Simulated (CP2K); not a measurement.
**Zr2BN under changes of volume**

One of the cells (13.334 Å³/atom); the others are scaled copies at fixed shape and fractional positions:

```
Zr N B
1.0
     5.86086    0.00000    0.00000
     4.91169    3.19766    0.00000
     4.91169    1.45796    2.84594
Zr N B
2 1 1
Direct
  0.74754 0.74754 0.74754
  0.25246 0.25246 0.25246
  0.00000 0.00000 0.00000
  0.50000 0.50000 0.50000
```

The cell comes from a database or a generator and needn't be the stable form of this composition.

| Property | Result |
| --- | --- |
| Program | CP2K 2026.2 |
| Functional | PBEsol |
| Potentials or basis | POTENTIAL_UZH Zr GTH-PBE-q12, N GTH-PBE-q5, B GTH-PBE-q3; TZVP-MOLOPT-PBE-GTH basis |
| Density cutoff | 6123 eV |
| k mesh | 9 × 9 × 9 |
| Occupations | fermi-dirac, width 0.05 eV |
| Spin | no spin polarisation |

```tsv
volume (Å³/atom)	energy over the lowest point (meV/atom)	pressure (GPa)	largest force (eV/Å)
12.534	20.21	11.2	0.319
12.801	6.00	6.0	0.296
13.067	0.00	1.3	0.271
13.334	?	?	?
13.601	9.53	-6.7	0.220
13.867	23.68	-10.2	0.194
14.134	43.31	-13.3	0.168
```

What does the run at 13.334 Å³/atom give?

Energy over the lowest point 1.42 meV/atom; pressure -2.9 GPa; largest force 0.246 eV/Å.

Worked out: A Birch-Murnaghan fit of order 3 (a polynomial in V^(-2/3)) to the other rows has its minimum at 13.15 Å³/atom with B0 = V·E''(V) = 213 GPa and B' = 4.0 at fixed shape and positions, which overstates the stiffness. It gives 1.42 meV/atom at 13.334 Å³/atom, against the run's 1.42, and -dE/dV = -2.9 GPa, against -2.9.

Energies are extrapolated to zero smearing.

Caveats: the potentials were made for another functional, which shifts forces and pressure; the basis of atomic orbitals isn't converged, which shifts pressures, moduli and gaps.

Time and hardware: 7 timed runs behind this (PBEsol single point; inputs of 4 atoms) took 3.2 to 4.7 min of wall time each (median 4.1 min), on 3 MPI ranks of Arm Neoverse V1. Launch command: `OMP_NUM_THREADS=1 mpirun -n 3 cp2k.psmp -i zr2bn_eos.inp -o zr2bn_eos.out`. The hosts were shared, so the times are rough.
